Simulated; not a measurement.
# GaN: a N vacancy, part 2 of 4

What does a N vacancy do to the electrons of GaN? The defect is relaxed in a supercell and its densities are compared with the perfect crystal's.

DFT PBE, scalar-relativistic, plane waves, PAW. Earlier steps stand in the parts before.

## 3. Relaxing the defect cell

The COD entry's cell or inner coordinates are ideal or old and differ from later refinements, so a difference from it is no clean test against experiment.


input.yaml reads:

```yaml
crystal:
  lattice:
    - [-4.77, 2.753961, 5.166]
    - [4.77, -2.753961, 5.166]
    - [4.77, 8.261882, -5.166]
  atoms:
    - { symbol: Ga, position: [0.8366010124, 0.1722605471, 0.0002751138], spin: 0.5 }
    - { symbol: Ga, position: [0.333333, 0.666667, 0.0] }
    - { symbol: Ga, position: [0.166666, 0.0, 0.166667] }
    - { symbol: Ga, position: [0.666666, 0.5, 0.166667] }
    - { symbol: Ga, position: [0.5, 0.833334, 0.333333] }
    - { symbol: Ga, position: [0.0, 0.333334, 0.333333] }
    - { symbol: Ga, position: [0.833333, 0.666667, 0.5] }
    - { symbol: Ga, position: [0.333333, 0.166667, 0.5] }
    - { symbol: Ga, position: [0.166666, 0.5, 0.666667] }
    - { symbol: Ga, position: [0.666666, 0.0, 0.666667] }
    - { symbol: Ga, position: [0.5, 0.333334, 0.833333] }
    - { symbol: Ga, position: [0.0, 0.833334, 0.833333] }
    - { symbol: Ga, position: [0.416667, 0.083333, 0.0] }
    - { symbol: Ga, position: [0.9073518812, 0.5834945322, -0.0038670065], spin: 0.5 }
    - { symbol: Ga, position: [0.75, 0.916666, 0.166667] }
    - { symbol: Ga, position: [0.2472929145, 0.4128390194, 0.1612935633], spin: 0.5 }
    - { symbol: Ga, position: [0.083334, 0.75, 0.333333] }
    - { symbol: Ga, position: [0.583334, 0.25, 0.333333] }
    - { symbol: Ga, position: [0.416667, 0.583333, 0.5] }
    - { symbol: Ga, position: [0.916667, 0.083333, 0.5] }
    - { symbol: Ga, position: [0.75, 0.416666, 0.666667] }
    - { symbol: Ga, position: [0.25, 0.916666, 0.666667] }
    - { symbol: Ga, position: [0.0780209518, 0.2450284329, 0.8267219779], spin: 0.5 }
    - { symbol: Ga, position: [0.583334, 0.75, 0.833333] }
    - { symbol: "N", position: [0.520833, 0.854167, 0.0] }
    - { symbol: "N", position: [0.3567436788, 0.1859107469, 0.1662244451] }
    - { symbol: "N", position: [0.8558154503, 0.6938074363, 0.1675555745] }
    - { symbol: "N", position: [0.6875, 0.020834, 0.333333] }
    - { symbol: "N", position: [0.1878059697, 0.526044203, 0.3332219331] }
    - { symbol: "N", position: [0.020833, 0.854167, 0.5] }
    - { symbol: "N", position: [0.520833, 0.354167, 0.5] }
    - { symbol: "N", position: [0.354166, 0.6875, 0.666667] }
    - { symbol: "N", position: [0.8489231158, 0.1867803952, 0.6664397787] }
    - { symbol: "N", position: [0.6829766024, 0.5189157292, 0.8317814194] }
    - { symbol: "N", position: [0.1909694866, 0.0196652963, 0.8370233414] }
    - { symbol: "N", position: [0.6038461641, 0.2742337249, -0.0029761802] }
    - { symbol: "N", position: [0.1088741554, 0.7678762702, -0.0044188391] }
    - { symbol: "N", position: [0.9381996646, 0.1003847889, 0.1675365279] }
    - { symbol: "N", position: [0.440839735, 0.6113683657, 0.1704449736] }
    - { symbol: "N", position: [0.270834, 0.9375, 0.333333] }
    - { symbol: "N", position: [0.770834, 0.4375, 0.333333] }
    - { symbol: "N", position: [0.604167, 0.770833, 0.5] }
    - { symbol: "N", position: [0.104167, 0.270833, 0.5] }
    - { symbol: "N", position: [0.9375, 0.604166, 0.666667] }
    - { symbol: "N", position: [0.4375, 0.104166, 0.666667] }
    - { symbol: "N", position: [0.2722161008, 0.4403501636, 0.8281952468] }
    - { symbol: "N", position: [0.770452603, 0.9381585645, 0.8357704285] }
magnetization:
  spin_polarized: true
basis:
  ecutwfc: 420
  fft_grid_basis: typed
kpoints:
  mp_grid: { grid: [2, 2, 2] }
hamiltonian:
  xc: pbe
  pseudopotentials: { kind: paw }
scf:
  occupations: { method: gaussian, width: 0.05 }
output:
  forces: true
  stress: false
  eigenvalues: false
  bader: false
  write_density: false
  volumetric_format: npy
  populations: true
relax:
  adjacent_minimum: "off"
  max_steps: 30
  f_tol: 0.05
```

The run is started by

```bash
$ dft run input.yaml --threads 8 --pin off --max-ram 16384MiB --backend cpu --events-out ev --progress --plain --runs-dir out
```

The program printed:

```text
settings of this run that can trade accuracy for cost: output.eigenvalues: false. Do not mix this run's numbers with those of runs without the same settings; the input reference describes each key
Warning: RAYON_NUM_THREADS=8 ignored (pool sized by the plan → 8); use --threads N
Engine: dft, x86_64-unknown-linux-gnu
[... 4 set-up lines as earlier in the session ...]
  parameter kappa = 0.804
  parameter beta = 0.06672455060314922
  exchange = pbe_x(kappa = kappa, mu = beta*pi^2/3)
  correlation = pbe_c(beta = beta)
Crystal: 47 atoms, lattice volume = 542.901 Å³
Basis set: ecut = 420 eV, 10589 PW (Γ), exchange–correlation on 108×108×150 points (8 copies of the dense FFT grid, shifted against one another)
Bands: 262, of which v1, the nominal top of the filled ones, is band 214 counted from 1 (213 counted from 0)
Symmetry: 1 space group operations
Space group: P1 (ITA 1), of the structure as read, at distance tolerance 8.2e-5 Å
Magnetic group: BNS 1.1 (UNI 1), of the structure as read, at distance tolerance 8.2e-5 Å
k-points: 8
Non-local potential: Ga, projectors of the file, l = 0: 2, l = 1: 2, l = 2: 3, l = 3: 1
Non-local potential: N, projectors of the file, l = 0: 2, l = 1: 2, l = 2: 1
PAW form: soft (Blöchl's): semilocal exchange-correlation on the pseudo side does not see the compensation charge
PAW one-centre angular grid: Ga, 590 points (default); XC on 64 Gauss nodes
PAW one-centre angular grid: N, 110 points (default); XC on 64 Gauss nodes
Initial density: superposition of atomic densities (chi_scale 0.1, normalization cell, long waves kept (reshape's long-wave potential 0.28 eV rms))
Starting moments: Σ|m| = 2 μB on 4 of 47 sites
Initial wavefunctions: pseudopotential atomic-orbital guess
Functional: x = pbe(κ = 0.804, μ = 0.2195149727645171), c = pbe(β = 0.06672455060314922)
SCF iter   1: F=—  HF=-99656.724057 eV  |F-HF|=—  |Δ(HF+E_count)|=         —  Δρ=5.84e-2 (↑5.22e-2 ↓5.84e-2)  dr2=5.61e1  dr2_m=2.07e0  M=0.237 μB ∫|m|=0.273 μB  β_m=0.30  ethr=3.10e-3  ⟨swp⟩=5.6  Hψ=13882  notcnv=0  defer=67
preconditioner: auto → Kerker (q_TF=auto, 2.621 Å⁻¹)  [metal: Δε(μ)=0.045 eV  Ē_g=16.851 eV  σ=0.050 eV  W_gap=0.48  n_scr=166 (ndim 8)  ℏωp=32.9 eV  f_vac=0.000  D(μ)=6.30/eV (n_scr^D=32)]
spin=Collinear: Kerker preconditioning applied to the charge; magnetization (m = ρ↑ − ρ↓) channel mixes plain (no charge-response kernel on spin).
SCF iter   2: F=—  HF=-99646.819004 eV  |F-HF|=—  |Δ(HF+E_count)|=    9.91e0  Δρ=3.72e-2 (↑3.25e-2 ↓3.72e-2)  dr2=2.10e1  dr2_m=1.03e0  M=0.211 μB ∫|m|=0.244 μB  β_m=0.30  ethr=3.10e-3  ⟨swp⟩=2.0  Hψ=5770  notcnv=0  defer=682
preconditioner: auto → Resta (q_TF=auto, 2.621 Å⁻¹)  ε∞=4.8  [insulator: Δε(μ)=0.053 eV  Ē_g=16.806 eV  σ=0.050 eV  W_gap=0.54  n_scr=166 (ndim 8)  ℏωp=32.9 eV  f_vac=0.000  D(μ)=5.45/eV (n_scr^D=28)  ε∞_Penn≈4.8]
spin=Collinear: Resta preconditioning applied to the charge; magnetization (m = ρ↑ − ρ↓) channel mixes plain (no charge-response kernel on spin).
SCF iter   3: F=—  HF=-99641.811061 eV  |F-HF|=—  |Δ(HF+E_count)|=    5.01e0  Δρ=1.77e-2 (↑1.59e-2 ↓1.77e-2)  dr2=2.44e0  dr2_m=5.10e-1  M=0.224 μB ∫|m|=0.245 μB  β_m=0.30  ethr=3.10e-3  ⟨swp⟩=2.6  Hψ=7305  notcnv=0  defer=683
SCF iter   4: F=—  HF=-99641.518962 eV  |F-HF|=—  |Δ(HF+E_count)|=   2.92e-1  Δρ=8.07e-3 (↑8.07e-3 ↓7.40e-3)  dr2=1.61e-1  dr2_m=2.54e-1  M=0.223 μB ∫|m|=0.242 μB  β_m=0.30  ethr=5.72e-4  ⟨swp⟩=2.0  Hψ=4838  notcnv=0  defer=684
SCF iter   5: F=—  HF=-99641.564366 eV  |F-HF|=—  |Δ(HF+E_count)|=   4.54e-2  Δρ=5.89e-3 (↑5.89e-3 ↓5.19e-3)  dr2=7.91e-2  dr2_m=1.27e-1  M=0.219 μB ∫|m|=0.236 μB  β_m=0.30  ethr=3.77e-5  ⟨swp⟩=1.1  Hψ=3592  notcnv=0  defer=684
SCF iter   6: F=—  HF=-99641.610045 eV  |F-HF|=—  |Δ(HF+E_count)|=   4.57e-2  Δρ=3.75e-3 (↑3.75e-3 ↓3.49e-3)  dr2=9.58e-3  dr2_m=6.29e-2  M=0.222 μB ∫|m|=0.235 μB  β_m=0.30  ethr=1.85e-5  ⟨swp⟩=3.0  Hψ=7016  notcnv=0  defer=684
SCF iter   7: F=—  HF=-99641.615901 eV  |F-HF|=—  |Δ(HF+E_count)|=   5.86e-3  Δρ=2.66e-3 (↑2.66e-3 ↓2.42e-3)  dr2=1.69e-3  dr2_m=3.14e-2  M=0.218 μB ∫|m|=0.231 μB  β_m=0.30  ethr=2.24e-6  ⟨swp⟩=2.0  Hψ=7070  notcnv=0  defer=684
Mixer restart at iter 7: flushing history
spin-set hold released at iteration 7 (site moments contracting): the magnetisation degrees of freedom join the quasi-Newton model from the next iteration; the mixer history was flushed
SCF iter   8: F=—  HF=-99641.617798 eV  |F-HF|=—  |Δ(HF+E_count)|=   1.90e-3  Δρ=1.86e-3 (↑1.86e-3 ↓1.73e-3)  dr2=9.22e-4  dr2_m=1.56e-2  M=0.215 μB ∫|m|=0.229 μB  β_m=0.65  ethr=3.95e-7  ⟨swp⟩=1.6  Hψ=4353  notcnv=0  defer=684
SCF iter   9: F=—  HF=-99641.620408 eV  |F-HF|=—  |Δ(HF+E_count)|=   2.61e-3  Δρ=7.86e-5 (↑7.86e-5 ↓7.84e-5)  dr2=1.21e-4  dr2_m=2.71e-6  M=0.210 μB ∫|m|=0.225 μB  β_m=0.58  ethr=2.16e-7  ⟨swp⟩=2.0  Hψ=6970  notcnv=0  defer=684
SCF iter  10: F=—  HF=-99641.620396 eV  |F-HF|=—  |Δ(HF+E_count)|=   1.16e-5  Δρ=4.15e-5 (↑4.15e-5 ↓3.87e-5)  dr2=3.15e-5  dr2_m=1.71e-6  M=0.209 μB ∫|m|=0.225 μB  β_m=0.79  ethr=1.46e-8  ⟨swp⟩=2.0  Hψ=13209  notcnv=0
SCF iter  11: F=—  HF=-99641.620439 eV  |F-HF|=—  |Δ(HF+E_count)|=   4.28e-5  Δρ=1.93e-5 (↑1.93e-5 ↓1.93e-5)  dr2=8.12e-6  dr2_m=2.76e-7  M=0.209 μB ∫|m|=0.225 μB  β_m=0.89  ethr=7.38e-9  ⟨swp⟩=3.0  Hψ=10801  notcnv=0
SCF iter  12: F=-99641.620452 eV  HF=-99641.620453 eV  |F-HF|=6.01e-7  |Δ(HF+E_count)|=   1.36e-5  Δρ=6.65e-6 (↑6.60e-6 ↓6.65e-6)  dr2=1.03e-6  dr2_m=1.35e-8  M=0.209 μB ∫|m|=0.225 μB  ethr=1.90e-9  ⟨swp⟩=3.0  Hψ=10164  notcnv=0
SCF 1 converged in 12 iterations: F = -99641.620452 eV  dr2 = 1.03e-6
relax step   1: F+E_penalty+E_count = -99641.62045215 eV  Δ(F+E_penalty+E_count) = +0.000e0 eV  max|allowed force component| = 1.035e0 eV/Å  Δτ_max = 0.0000 Å  (12 SCF iters, dr2 threshold 6.25e-5 eV, accepted)
[... 13 lines left out ...]
relax step   2: F+E_penalty+E_count = -99641.95792425 eV  Δ(F+E_penalty+E_count) = -3.375e-1 eV  max|allowed force component| = 4.791e-1 eV/Å  Δτ_max = 0.1133 Å  (6 SCF iters, dr2 threshold 6.69e-5 eV, accepted)
[... 36 lines left out ...]
relax step   4: F+E_penalty+E_count = -99642.03948728 eV  Δ(F+E_penalty+E_count) = -2.447e-3 eV  max|allowed force component| = 3.576e-2 eV/Å  Δτ_max = 0.0085 Å  (14 SCF iters, accepted)
SCF converged after 14 iterations
Magnetization: 0.0840 μB (213.5420 up, 213.4580 down)
Absolute magnetization: 0.0913 μB (∫|ρ↑−ρ↓|, with the PAW one-centre terms)
Spin contamination: 0.0026 ħ² per cell (⟨S²⟩ above its minimum at these occupations)
Per-site moments (μB) at R_I (Å): [(0.0024180410477285382, 0.8041401039722434), (1.4186786995020663e-7, 0.799820089119499), (0.00016627035221039759, 0.7999401349959472), (0.00010433861254087148, 0.8000038291864652), (4.49696858228751e-5, 0.8010822916126559), (2.724412302623381e-5, 0.801690723144216), (3.389522327240835e-5, 0.8011629016891634), (3.264198107154399e-5, 0.8013116172816971), (4.484658594013778e-5, 0.8010543422634019), (2.8704370860533016e-5, 0.8018697375063615), (0.00011048335079352913, 0.7999969757479435), (0.00016248243293149825, 0.8000426764358823), (-1.4733597673655388e-6, 0.8003334966897097), (0.004478057065635566, 0.8045984291652857), (0.000556393059943524, 0.7992946311189462), (0.0005801096851647565, 0.8067820562761934), (3.051866407091561e-5, 0.8019433853103707), (0.00029497871908065184, 0.800391590543593), (5.031750880620059e-5, 0.8015814555494448), (5.2196521563989934e-5, 0.8016701057060297), (3.066347997834345e-5, 0.8019053543152476), (0.00028233138064653857, 0.8003531703279596), (0.0005381494898823879, 0.8066910151780826), (0.0005532381309685603, 0.7994985054094437), (8.698152597856813e-5, 0.7992946311189462), (0.0018493589311317062, 0.8005065536548482), (0.0015904165049303806, 0.8019517139837178), (0.0013750005552707963, 0.8039680136047878), (0.0002762695533559354, 0.8024771128215701), (0.0007137613136006732, 0.8003531703279596), (0.0006687772098910243, 0.800391590543593), (0.0013696959488713558, 0.8039747955599519), (0.0002848161624274329, 0.8020319132566125), (0.001638158660515492, 0.8019836812646833), (0.0017416384224543668, 0.8005795819834021), (0.00037754377592185713, 0.8005535030436285), (0.003093043730914023, 0.8012356820170637), (0.002367283572713128, 0.802536554231587), (0.00011838300996225172, 0.799820089119499), (0.0003020891473929936, 0.7999401349959472), (0.0006189814641179, 0.8000038291864652), (0.00039971017201854227, 0.8013741537882031), (0.00037664129790895113, 0.8012881221109), (0.0002923961864558705, 0.8000426764358823), (0.0006378304380953793, 0.7999969757479435), (0.0001329195174296292, 0.7998646241834355), (0.0022486351169511425, 0.8022951284716616)]
Free energy (F): -99642.039487 eV
Harris-Foulkes:  -99642.039487 eV  (|F-HF|=1.22e-9)
Internal energy: -99642.030498 eV  (E = F + TS)
E sigma→0 (E₀):  -99642.034992 eV
Entropy (-TS):   -0.008990 eV (-0.191 meV/atom)
Fermi energy:    12.127062 eV
--- Per-component energies (eV) ---
  E_band       = -141.881669
  E_kinetic    = 5806.050214
  E_local      = -46713.470792  (includes V_loc(G=0)·N_el)
  E_nonlocal   = 11335.589295
  E_hartree    = 21521.161750
  E_xc         = -3033.937038
  E_vxc        = -3146.351765  (∫ρ·V_xc dr)
  E_paw        = -50754.128204  (= ΣΔE_a)
  E_vpaw       = -10466.022502  (= ΣTr[D̂ρ^β])
  E_aug_tail   = 0.000433  (compensation charges beyond the density's cutoff)
  E_ewald      = -37803.296155
  E_smearing   = -0.008990  (= −TS)
  E_closure    = -0.000000  (closes the sum)
  Σ components = -99642.039487   (vs F -99642.039487, Δ=0.00e0)
--- Forces (eV/Å), atoms counted from 1 ---
  atom   1  Ga     0.00375416    -0.01603450    -0.03575725
  atom   2  Ga     0.01140467    -0.00882776     0.00602511
  atom   3  Ga     0.00061206     0.00845799    -0.00068673
  atom   4  Ga     0.00850203     0.01122608    -0.00152977
  atom   5  Ga    -0.00276411     0.00079959    -0.00384917
  atom   6  Ga    -0.00155549     0.00485485    -0.00445057
  atom   7  Ga     0.00125859    -0.00467107    -0.00299737
  atom   8  Ga    -0.00127354     0.00114990    -0.00493401
  atom   9  Ga    -0.00302966     0.00735354    -0.00141622
  atom  10  Ga    -0.00015441    -0.00719791    -0.01040554
  atom  11  Ga    -0.00438459    -0.00584617    -0.00709303
  atom  12  Ga    -0.01159881     0.01050085    -0.00104482
  atom  13  Ga     0.00073966    -0.00140696    -0.00618746
  atom  14  Ga     0.00197390    -0.00175142    -0.00926996
  atom  15  Ga    -0.00132773     0.00152056    -0.00413245
  atom  16  Ga     0.00365163     0.02396494     0.01645979
  atom  17  Ga    -0.00176059     0.01691333     0.00188938
  atom  18  Ga    -0.00042059    -0.00107137     0.00170317
  atom  19  Ga     0.00867692     0.00038793    -0.00082642
  atom  20  Ga    -0.00059750     0.00012144     0.00074682
  atom  21  Ga    -0.00209834    -0.00888611     0.00104790
  atom  22  Ga    -0.00134048     0.00501475     0.00078523
  atom  23  Ga    -0.01153865    -0.00997750    -0.00279495
  atom  24  Ga     0.00316480    -0.00408355    -0.00724436
  atom  25  N     -0.00150874    -0.00582263     0.00268414
  atom  26  N     -0.00265225    -0.01564672    -0.00664890
  atom  27  N      0.00407848    -0.00729756     0.00902249
  atom  28  N     -0.00767502    -0.00600700     0.00451941
  atom  29  N      0.00647393    -0.00639089     0.00546951
  atom  30  N     -0.00598145    -0.00448454     0.00252776
  atom  31  N     -0.00080064     0.00334766     0.00116287
  atom  32  N     -0.00203435     0.00240441     0.00638232
  atom  33  N     -0.00067999     0.00247604     0.00228431
  atom  34  N      0.00493086     0.00498922     0.00310025
  atom  35  N      0.00914033     0.01510027    -0.00236508
  atom  36  N     -0.00441387    -0.00280149     0.00788049
  atom  37  N     -0.01674734     0.00079418    -0.00095516
  atom  38  N     -0.00657896    -0.01508779     0.01946561
  atom  39  N      0.00411472     0.00626023    -0.00013281
  atom  40  N      0.00027274    -0.00585570     0.00130681
  atom  41  N     -0.00132929    -0.00220481    -0.00499987
  atom  42  N      0.00119276    -0.00365566     0.00263735
  atom  43  N      0.00061986    -0.00053221     0.00223000
  atom  44  N      0.00672645     0.00498401     0.00045984
  atom  45  N      0.00313118     0.00770935     0.00278376
  atom  46  N     -0.00177593    -0.00587558     0.00341753
  atom  47  N      0.01160237     0.01108772     0.01372691
  max |Σ_I F_I| component: 3.15e-6 eV/Å
--- Relaxed structure (4 steps of the walk, 4 accepted, 0 SCFs on fresh bases) ---
  F+E_penalty+E_count = -99642.03948728 eV   max|allowed force component| = 3.576e-2 eV/Å
  atoms:
    - { symbol: Ga, position: [0.8368339416164354, 0.17586282640009981, -3.745325545884137e-5] }
    - { symbol: Ga, position: [0.334158649900809, 0.6672117275587742, -0.000382016838488472] }
    - { symbol: Ga, position: [0.16484758278225095, -0.0028095736359925387, 0.16582591934555765] }
    - { symbol: Ga, position: [0.6651126906022387, 0.4999952400107267, 0.16654975965378757] }
    - { symbol: Ga, position: [0.49895297024111007, 0.8335755408030503, 0.33309789715076343] }
    - { symbol: Ga, position: [-0.0009086571075968567, 0.33356924778454117, 0.3325353880365596] }
    - { symbol: Ga, position: [0.8322626521698864, 0.6667718673386144, 0.49943437977261046] }
    - { symbol: Ga, position: [0.3323753238732487, 0.1669544112506276, 0.49973156211049874] }
    - { symbol: Ga, position: [0.16560930689038955, 0.5003226313331114, 0.6660871752039554] }
    - { symbol: Ga, position: [0.6663849194851879, 0.0007566397131979945, 0.6668019597543717] }
    - { symbol: Ga, position: [0.4984242475911391, 0.33312312125484633, 0.8325204350444415] }
    - { symbol: Ga, position: [-0.001444471993247057, 0.8311639845664325, 0.8333446741185049] }
    - { symbol: Ga, position: [0.4157315609452904, 0.08270164295330218, -0.00045182832197469824] }
    - { symbol: Ga, position: [0.918143089134794, 0.5710651373317455, -0.0004446062714712484] }
    - { symbol: Ga, position: [0.7500752877083454, 0.9167090068033873, 0.1654204127113908] }
    - { symbol: Ga, position: [0.24246420656462703, 0.41196140150192095, 0.1573755413234207] }
    - { symbol: Ga, position: [0.08278108728647923, 0.7491962925256611, 0.33270820470110557] }
    - { symbol: Ga, position: [0.581996222985625, 0.25001381022981495, 0.3328880126896675] }
    - { symbol: Ga, position: [0.4157407792506629, 0.5824787294119377, 0.4981681795849927] }
    - { symbol: Ga, position: [0.917052629175743, 0.0839228907629091, 0.5009972013276047] }
    - { symbol: Ga, position: [0.7498297311605218, 0.4161103304865632, 0.666389026649918] }
    - { symbol: Ga, position: [0.2487500512822191, 0.9167461148356282, 0.6662213438869404] }
    - { symbol: Ga, position: [0.0851856764958217, 0.2544546981074345, 0.8414952607379761] }
    - { symbol: Ga, position: [0.5845287045877818, 0.7511681739713445, 0.8339337062658814] }
    - { symbol: N, position: [0.5218574975328032, 0.8554356863979193, -0.0003340016316876332] }
    - { symbol: N, position: [0.35235932147094257, 0.18646207046752014, 0.16526607119316958] }
    - { symbol: N, position: [0.8551220645043219, 0.686188875981202, 0.16525489060437742] }
    - { symbol: N, position: [0.6886507831111156, 0.021713907959745066, 0.33289952104084486] }
    - { symbol: N, position: [0.18688411338524472, 0.5192044994539939, 0.3287789111161603] }
    - { symbol: N, position: [0.02123898801452523, 0.854795248972333, 0.4994492169794511] }
    - { symbol: N, position: [0.5214265615402716, 0.3549113291853164, 0.49973878026086926] }
    - { symbol: N, position: [0.3556155299372509, 0.6885927722686537, 0.6663981627036568] }
    - { symbol: N, position: [0.8577739355185431, 0.1901930489782179, 0.6704429407505763] }
    - { symbol: N, position: [0.6896045930617763, 0.5207036314565415, 0.8338281722523225] }
    - { symbol: N, position: [0.18664980897192512, 0.020861776507887564, 0.8338123210745733] }
    - { symbol: N, position: [0.6035719410407114, 0.2727551575181637, -0.00042910458293066167] }
    - { symbol: N, position: [0.10298212144332253, 0.7661702691191306, -0.00039479932892189096] }
    - { symbol: N, position: [0.9383058425571964, 0.10680584262120135, 0.16453151659717474] }
    - { symbol: N, position: [0.4365808237402285, 0.6051615480016175, 0.16588296912435024] }
    - { symbol: N, position: [0.27083078393255566, 0.9385034221668038, 0.3332988922847141] }
    - { symbol: N, position: [0.770579349961181, 0.43830637488175367, 0.3327416059080892] }
    - { symbol: N, position: [0.6045436288850397, 0.772546247312295, 0.4999346769170992] }
    - { symbol: N, position: [0.10419702191659118, 0.27229979477891053, 0.49938262654596577] }
    - { symbol: N, position: [0.9372432095368356, 0.6049373764838027, 0.6659035100167892] }
    - { symbol: N, position: [0.43747686220248255, 0.10513344088847912, 0.6663743007205255] }
    - { symbol: N, position: [0.27068636023879106, 0.43911715634772935, 0.8332307174934039] }
    - { symbol: N, position: [0.7736931612665787, 0.9424598452511019, 0.8350202647768683] }
--- Löwdin populations: 47 sites ---
  site symbol       q [e]    m [muB]
     0     Ga     12.4158     0.0123
     1     Ga     12.2354     0.0001
     2     Ga     12.2302     0.0009
     3     Ga     12.2257     0.0010
     4     Ga     12.2293     0.0004
     5     Ga     12.2278     0.0003
     6     Ga     12.2265     0.0001
     7     Ga     12.2263     0.0001
     8     Ga     12.2291     0.0004
     9     Ga     12.2278     0.0003
    10     Ga     12.2256     0.0010
    11     Ga     12.2302     0.0009
    12     Ga     12.2317     0.0001
    13     Ga     12.4216     0.0188
    14     Ga     12.2293     0.0019
    15     Ga     12.4326     0.0051
    16     Ga     12.2298     0.0007
    17     Ga     12.2307     0.0009
    18     Ga     12.2300     0.0003
    19     Ga     12.2299     0.0003
    20     Ga     12.2296     0.0006
    21     Ga     12.2308     0.0009
    22     Ga     12.4315     0.0049
    23     Ga     12.2290     0.0019
    24      N      5.7388     0.0000
    25      N      5.7275     0.0026
    26      N      5.7278     0.0018
    27      N      5.7356     0.0018
    28      N      5.7259     0.0003
    29      N      5.7384     0.0008
    30      N      5.7384     0.0008
    31      N      5.7356     0.0018
    32      N      5.7259     0.0003
    33      N      5.7278     0.0019
    34      N      5.7275     0.0025
    35      N      5.7269     0.0002
    36      N      5.7258     0.0041
    37      N      5.7245     0.0030
    38      N      5.7266     0.0001
    39      N      5.7392     0.0003
    40      N      5.7394     0.0007
    41      N      5.7382     0.0004
    42      N      5.7382     0.0004
    43      N      5.7392     0.0003
    44      N      5.7394     0.0008
    45      N      5.7268     0.0002
    46      N      5.7243     0.0028
  spilling = 0.002051 (of n_electrons = 427.000000)
settings of this run that can trade accuracy for cost: output.eigenvalues: false. Do not mix this run's numbers with those of runs without the same settings; the input reference describes each key
```

Wall time 52 s (8 threads of Intel Xeon 6975P-C (Granite Rapids), shared host); peak memory 5.6 GiB.

| step | energy from step 1 (eV) | largest force component (eV/Å) |
| --- | --- | --- |
| 1 | 0.000 | 1.035 |
| 2 | -0.337 | 0.479 |
| 3 | -0.417 | 0.097 |
| 4 | -0.419 | 0.036 |

(Part 2 of 4 ends here.)
